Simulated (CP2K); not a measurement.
# MnCo (Pm-3m) in CP2K: single point with PBEsol

Aim: the single point of MnCo with PBEsol.

Everything below comes from runs of CP2K 2026.2. Logs are shortened: lines on timing, memory, paths and dates and some standing lists are left out, and cuts for length are marked.

## 1. The crystal as given

The structure is cubic, space group Pm-3m (No. 221). Conventional cell: a = 2.854 Å, b = 2.854 Å, c = 2.854 Å, α = 90.00°, β = 90.00°, γ = 90.00°. Co (site symmetry m-3m) has 8 Mn at 2.47 Å as nearest neighbours. Mn (site symmetry m-3m) has 8 Co at 2.47 Å as nearest neighbours.

The cell comes from a database or a generator and needn't be the stable form of this composition.

## 2. Single point, PBEsol, collinear spin, ferromagnetic start

Input file mnco_scf.inp:

```
&GLOBAL
  PROJECT mnco_scf
  RUN_TYPE ENERGY_FORCE
  PRINT_LEVEL LOW
&END GLOBAL
&FORCE_EVAL
  METHOD QS
  STRESS_TENSOR ANALYTICAL
  &DFT
    BASIS_SET_FILE_NAME BASIS_MOLOPT_UZH
    BASIS_SET_FILE_NAME BASIS_MOLOPT_UCL
    POTENTIAL_FILE_NAME POTENTIAL_UZH
    UKS T
    MULTIPLICITY 11
    &MGRID
      CUTOFF 850
      REL_CUTOFF 60
      NGRIDS 4
    &END MGRID
    &QS
      METHOD GPW
      EPS_DEFAULT 1.0E-10
    &END QS
    &KPOINTS
      SCHEME MONKHORST-PACK 9 9 9
      GAMMA_CENTERED T
      SYMMETRY T
      SYMMETRY_BACKEND SPGLIB
    &END KPOINTS
    &SCF
      SCF_GUESS ATOMIC
      EPS_SCF 1.0E-6
      MAX_SCF 150
      ADDED_MOS 16 26
      CHOLESKY OFF
      EPS_EIGVAL 1.0E-7
      &DIAGONALIZATION ON
        ALGORITHM STANDARD
      &END DIAGONALIZATION
      &MIXING ON
        METHOD PULAY_MIXING
        ALPHA 0.4
        BETA 1.5
        NBUFFER 6
      &END MIXING
      &SMEAR ON
        METHOD FERMI_DIRAC
        ELECTRONIC_TEMPERATURE 580.23
      &END SMEAR
    &END SCF
    &XC
      &XC_FUNCTIONAL
        &PBE
          PARAMETRIZATION PBESOL
        &END PBE
      &END XC_FUNCTIONAL
    &END XC
    &PRINT
      &KPOINTS ON
      &END KPOINTS
      &MULLIKEN ON
      &END MULLIKEN
      &MO ON
        ENERGIES T
        OCCUPATION_NUMBERS T
        &EACH
          QS_SCF 0
        &END EACH
        ADD_LAST NUMERIC
      &END MO
      &LOWDIN ON
      &END LOWDIN
      &HIRSHFELD ON
        SHAPE_FUNCTION DENSITY
      &END HIRSHFELD
    &END PRINT
  &END DFT
  &SUBSYS
    &CELL
      A 2.8536000000 0.0000000000 0.0000000000
      B 0.0000000000 2.8536000000 0.0000000000
      C 0.0000000000 0.0000000000 2.8536000000
      PERIODIC XYZ
    &END CELL
    &COORD
      SCALED
      Co  0.5000000000 0.5000000000 0.5000000000
      Mn  0.0000000000 0.0000000000 0.0000000000
    &END COORD
    &KIND Co
      BASIS_SET TZVP-MOLOPT-PBE-GTH-q17
      POTENTIAL GTH-PBE-q17
      MAGNETIZATION 3.5
    &END KIND
    &KIND Mn
      BASIS_SET TZVP-MOLOPT-SR-GTH-q15
      POTENTIAL GTH-PBE-q15
      POTENTIAL_FILE_NAME GTH_POTENTIALS
      MAGNETIZATION 5.5
    &END KIND
    &PRINT
      &ATOMIC_COORDINATES ON
      &END ATOMIC_COORDINATES
      &CELL ON
      &END CELL
    &END PRINT
  &END SUBSYS
  &PRINT
    &FORCES ON
    &END FORCES
    &STRESS_TENSOR ON
    &END STRESS_TENSOR
  &END PRINT
&END FORCE_EVAL
```

Potentials or basis: POTENTIAL_UZH Co GTH-PBE-q17; GTH_POTENTIALS Mn GTH-PBE-q15; TZVP-MOLOPT-PBE-GTH, TZVP-MOLOPT-SR-GTH basis.

On the command line:

```console
$ OMP_NUM_THREADS=1 cp2k.psmp -i mnco_scf.inp -o mnco_scf.out
```

mnco_scf.out:

```text

 CP2K| version string:                                       CP2K version 2026.2
 CP2K| Input file name                                              mnco_scf.inp

 GLOBAL| Force Environment number                                              1
 GLOBAL| Basis set file name                                    BASIS_MOLOPT_UZH
 GLOBAL| Potential file name                                       POTENTIAL_UZH
 GLOBAL| MM Potential file name                                     MM_POTENTIAL
 GLOBAL| Coordinate file name                                      __STD_INPUT__
 GLOBAL| Method name                                                        CP2K
 GLOBAL| Project name                                                   mnco_scf
 GLOBAL| Run type                                                   ENERGY_FORCE
 GLOBAL| FFT library                                                       FFTW3
[... 8 lines left out ...]
 GLOBAL| CPU model name                                                  UNKNOWN

 CELL| Volume [angstrom^3]:                                            23.236959
 CELL| Vector a [angstrom]:       2.854     0.000     0.000   |a| =     2.853600
 CELL| Vector b [angstrom]:       0.000     2.854     0.000   |b| =     2.853600
 CELL| Vector c [angstrom]:       0.000     0.000     2.854   |c| =     2.853600
 CELL| Angle (b,c), alpha [degree]:                                    90.000000
 CELL| Angle (a,c), beta  [degree]:                                    90.000000
 CELL| Angle (a,b), gamma [degree]:                                    90.000000
 CELL| Numerically orthorhombic:                                             YES
 CELL| Periodicity                                                           XYZ

 CELL_REF| Volume [angstrom^3]:                                        23.236959
 CELL_REF| Vector a [angstrom     2.854     0.000     0.000   |a| =     2.853600
 CELL_REF| Vector b [angstrom     0.000     2.854     0.000   |b| =     2.853600
 CELL_REF| Vector c [angstrom     0.000     0.000     2.854   |c| =     2.853600
 CELL_REF| Angle (b,c), alpha [degree]:                                90.000000
 CELL_REF| Angle (a,c), beta  [degree]:                                90.000000
 CELL_REF| Angle (a,b), gamma [degree]:                                90.000000
 CELL_REF| Numerically orthorhombic:                                         YES
 CELL_REF| Periodicity                                                       XYZ

[... 8 lines left out ...]
 TOTAL NUMBERS AND MAXIMUM NUMBERS

  Total number of            - Atomic kinds:                                   2
                             - Atoms:                                          2
                             - Shell sets:                                     2
                             - Shells:                                        22
                             - Primitive Cartesian functions:                 12
                             - Cartesian basis functions:                     82
                             - Spherical basis functions:                     70

  Maximum angular momentum of- Orbital basis functions:                        3
                             - Local part of the GTH pseudopotential:          2
                             - Non-local part of the GTH pseudopotential:      3

 MODULE QUICKSTEP: ATOMIC COORDINATES IN ANGSTROM

   Atom Kind Element         X             Y             Z       Z(eff)     Mass
      1    1 Co   27      1.426800      1.426800      1.426800  17.0000  58.9332
      2    2 Mn   25      0.000000      0.000000      0.000000  15.0000  54.9380

 SCF PARAMETERS         Density guess:                                    ATOMIC
                        --------------------------------------------------------
                        max_scf:                                             150
                        max_scf_history:                                       0
                        max_diis:                                              4
[... 5 lines left out ...]
                        --------------------------------------------------------
                        level_shift [a.u.]:                             0.000000
                        added MOs                                        16   26
                        --------------------------------------------------------
                        Mixing method:                              PULAY_MIXING
                                                charge density mixing in g-space
                        --------------------------------------------------------
                        Smear method:                                FERMI_DIRAC
                        Electronic temperature [K]:                        580.2
                        Electronic temperature [a.u.]:                  1.84E-03
                        Accuracy threshold:                             1.00E-10
[... 57 lines left out ...]
 Number of electrons:                                                         21
 Number of occupied orbitals:                                                 21
 Number of molecular orbitals:                                                37

 Spin 2

 Number of electrons:                                                         11
 Number of occupied orbitals:                                                 11
 Number of molecular orbitals:                                                37

 Number of orbital functions:                                                 70
 Number of independent orbital functions:                                     70

 SCF WAVEFUNCTION OPTIMIZATION

  Step     Update method      Time    Convergence         Total energy    Change
  ------------------------------------------------------------------------------
     1 NoMix/Diag. 0.40E+00    9.0     1.11937892      -249.5105282926 -2.50E+02
     2 Pulay/Diag. 0.40E+00    7.4     0.04730583      -253.2847011681 -3.77E+00
     3 Pulay/Diag. 0.40E+00    7.8     0.26196738      -249.7520157774  3.53E+00
     4 Pulay/Diag. 0.40E+00    7.4     0.14530865      -247.8583595163  1.89E+00
     5 Pulay/Diag. 0.40E+00    7.5     0.07049841      -249.2390277501 -1.38E+00
     6 Pulay/Diag. 0.40E+00    7.2     0.05575615      -249.1163500277  1.23E-01
     7 Pulay/Diag. 0.40E+00    7.3     0.05299984      -249.1008641524  1.55E-02
     8 Pulay/Diag. 0.40E+00    7.2     0.00244122      -249.3031354420 -2.02E-01
     9 Pulay/Diag. 0.40E+00    7.4     0.00912567      -249.2325935118  7.05E-02
    10 Pulay/Diag. 0.40E+00    7.3     0.01457245      -249.0340901105  1.99E-01
    11 Pulay/Diag. 0.40E+00    7.5     0.00286902      -249.2172154421 -1.83E-01
[... 22 lines left out ...]
    34 Pulay/Diag. 0.40E+00    7.2     0.00017597      -249.1986176648 -7.83E-04
    35 Pulay/Diag. 0.40E+00    7.2     0.00111292      -249.2006847074 -2.07E-03
    36 Pulay/Diag. 0.40E+00    7.3     0.00150088      -249.2118162716 -1.11E-02
    37 Pulay/Diag. 0.40E+00    7.3     0.00000377      -249.1941216778  1.77E-02
    38 Pulay/Diag. 0.40E+00    7.2     0.00027576      -249.1946549815 -5.33E-04
    39 Pulay/Diag. 0.40E+00    7.3     0.00084888      -249.1973631654 -2.71E-03
    40 Pulay/Diag. 0.40E+00    7.3     0.00107683      -249.1829525159  1.44E-02
    41 Pulay/Diag. 0.40E+00    7.2     0.00005398      -249.1674144727  1.55E-02
    42 Pulay/Diag. 0.40E+00    7.4     0.00019442      -249.1669701268  4.44E-04
    43 Pulay/Diag. 0.40E+00    7.4     0.00000070      -249.1661008148  8.69E-04

  *** SCF run converged in    43 steps ***

  Electronic density on regular grids:        -31.9999999963        0.0000000037
  Core density on regular grids:               31.9999999992       -0.0000000008
  Total charge density on r-space grids:        0.0000000029
  Total charge density g-space grids:           0.0000000029

  Overlap energy of the core charge distribution:               0.00000000000000
  Self energy of the core charge distribution:               -404.22826750613609
  Core Hamiltonian energy:                                    112.38789212432704
  Hartree energy:                                              68.94920778990088
  Exchange-correlation energy:                                -26.27444189584278
  Electronic entropic energy:                                  -0.00049132562408
  Fermi energy:                                                 0.48738029302482

  Total energy:                                              -249.16610081484583
  Total energy (extrapolated to T->0):                       -249.16585515203380

 MO| ALPHA EIGENVALUES AND OCCUPATION NUMBERS FOR K POINT 1
 MO|
 MO|  Index      Eigenvalue [a.u.]        Eigenvalue [eV]             Occupation
 MO|      1              -3.021543             -82.220377               1.000000
 MO|      2              -2.562919             -69.740571               1.000000
 MO|      3              -1.673814             -45.546784               1.000000
 MO|      4              -1.673804             -45.546522               1.000000
 MO|      5              -1.673804             -45.546522               1.000000
 MO|      6              -1.310690             -35.665698               1.000000
[... 593 lines left out ...]
 MO|     36               2.193562              59.689865               0.000000
 MO|     37               2.220337              60.418449               0.000000
 MO| Sum:                                                              14.000000
 MO| E(Fermi):            0.487380 a.u.         13.262292 eV
 MO| Band gap:            0.004880 a.u.          0.132797 eV

 [... the levels of further k-points ...]

  Integrated spin density:                                          4.0531652162
  Integrated absolute spin density:                                 4.1813956891

 !-----------------------------------------------------------------------------!
                     Mulliken Population Analysis

 #  Atom  Element  Kind  Atomic population (alpha,beta) Net charge  Spin moment
       1     Co       1         8.911841     7.754293     0.333866     1.157547
       2     Mn       2         9.114742     6.219124    -0.333866     2.895618
 # Total charge and spin       18.026583    13.973417    -0.000000     4.053165

 !-----------------------------------------------------------------------------!

 !-----------------------------------------------------------------------------!
                           Hirshfeld Charges

  #Atom  Element  Kind  Ref Charge     Population       Spin moment  Net charge
      1       Co     1      17.000    9.164   7.883            1.280     -0.047
      2       Mn     2      15.000    8.863   6.090            2.773      0.047

  Total Charge                                                            0.000
 !-----------------------------------------------------------------------------!

 LOWDIN POPULATION ANALYSIS

 #  Atom  Element  Kind  Atomic population (alpha,beta) Net charge  Spin moment
       1     Co       1         9.324780     8.051863    -0.376644     1.272917
       2     Mn       2         8.701802     5.921554     0.376644     2.780248
 # Total charge and spin       18.026583    13.973417    -0.000000     4.053165

 ENERGY| Total FORCE_EVAL ( QS ) energy [hartree]           -249.167096940766328

 FORCES| Atomic forces [hartree/bohr]
 FORCES|   Atom     x               y               z               |f|
 FORCES|      1 -2.79828377E-08 -2.79829837E-08 -2.79820488E-08   4.84673255E-08
 FORCES|      2  1.27308708E-08  1.27310512E-08  1.27300859E-08   2.20501661E-08
 FORCES| Sum    -1.52519669E-08 -1.52519326E-08 -1.52519629E-08
 FORCES| Total atomic force                                       2.64171594E-08

 STRESS| Analytical stress tensor [bar]
 STRESS|                        x                   y                   z
 STRESS|      x       -8.19947027075E+04   2.34745816574E-02   2.34618089617E-02
 STRESS|      y        2.34745816574E-02  -8.19947030488E+04   2.34689420628E-02
 STRESS|      z        2.34618089617E-02   2.34689420628E-02  -8.19946821175E+04
 STRESS| 1/3 Trace                                            -8.19946959579E+04
 STRESS| Determinant                                          -5.51261013784E+14

 STRESS| Eigenvectors and eigenvalues of the analytical stress tensor [bar]
 STRESS|                        1                   2                   3
 STRESS| Eigenvalues  -8.19947263541E+04  -8.19947139721E+04  -8.19946475476E+04
 STRESS|      x          -0.701480066436     -0.496603096055      0.511185955775
 STRESS|      y           0.712663426391     -0.482689993815      0.509039498031
 STRESS|      z          -0.006046244905      0.721384595663      0.692508272920
```

It took 5.6 min on 1 thread of Arm Neoverse V2, shared host; peak memory 0.47 GiB.

What came out:

| Quantity | Value |
| --- | --- |
| Free energy | -6780.1815 eV |
| Pressure | -8.2 GPa |
| Band gap on the k mesh | none (metal or under the smearing width) |
| Net moment | 4.05 μB per cell |
| Absolute moment | 4.18 μB per cell |
| Site moments | Co +1.16; Mn +2.90 μB |
| Mulliken charges | Co +0.33; Mn -0.33 e |
| Hirshfeld charges | Co -0.05; Mn +0.05 e |

Caveat: Mulliken charges move with the basis; the potentials were made for another functional, which shifts forces and pressure; the basis of atomic orbitals isn't converged, which shifts pressures, moduli and gaps.

## 3. For comparison

An earlier run on the cell as given: functional PBEsol; potentials or basis POTENTIAL_UZH Co GTH-PBE-q17; GTH_POTENTIALS Mn GTH-PBE-q15; TZVP-MOLOPT-PBE-GTH, TZVP-MOLOPT-SR-GTH basis; density cutoff 11565 eV; k mesh 9 × 9 × 9; occupations fermi-dirac, width 0.05 eV; collinear spin, ferromagnetic start; starting moments [2.0, 4.0] μB.

- Pressure: -8.2 GPa
- Net moment: 4.05 μB per cell
- Absolute moment: 4.18 μB per cell
- Site moments: Co +1.15; Mn +2.90 μB
- Mulliken charges: Co +0.33; Mn -0.33 e
- Hirshfeld charges: Co -0.05; Mn +0.05 e
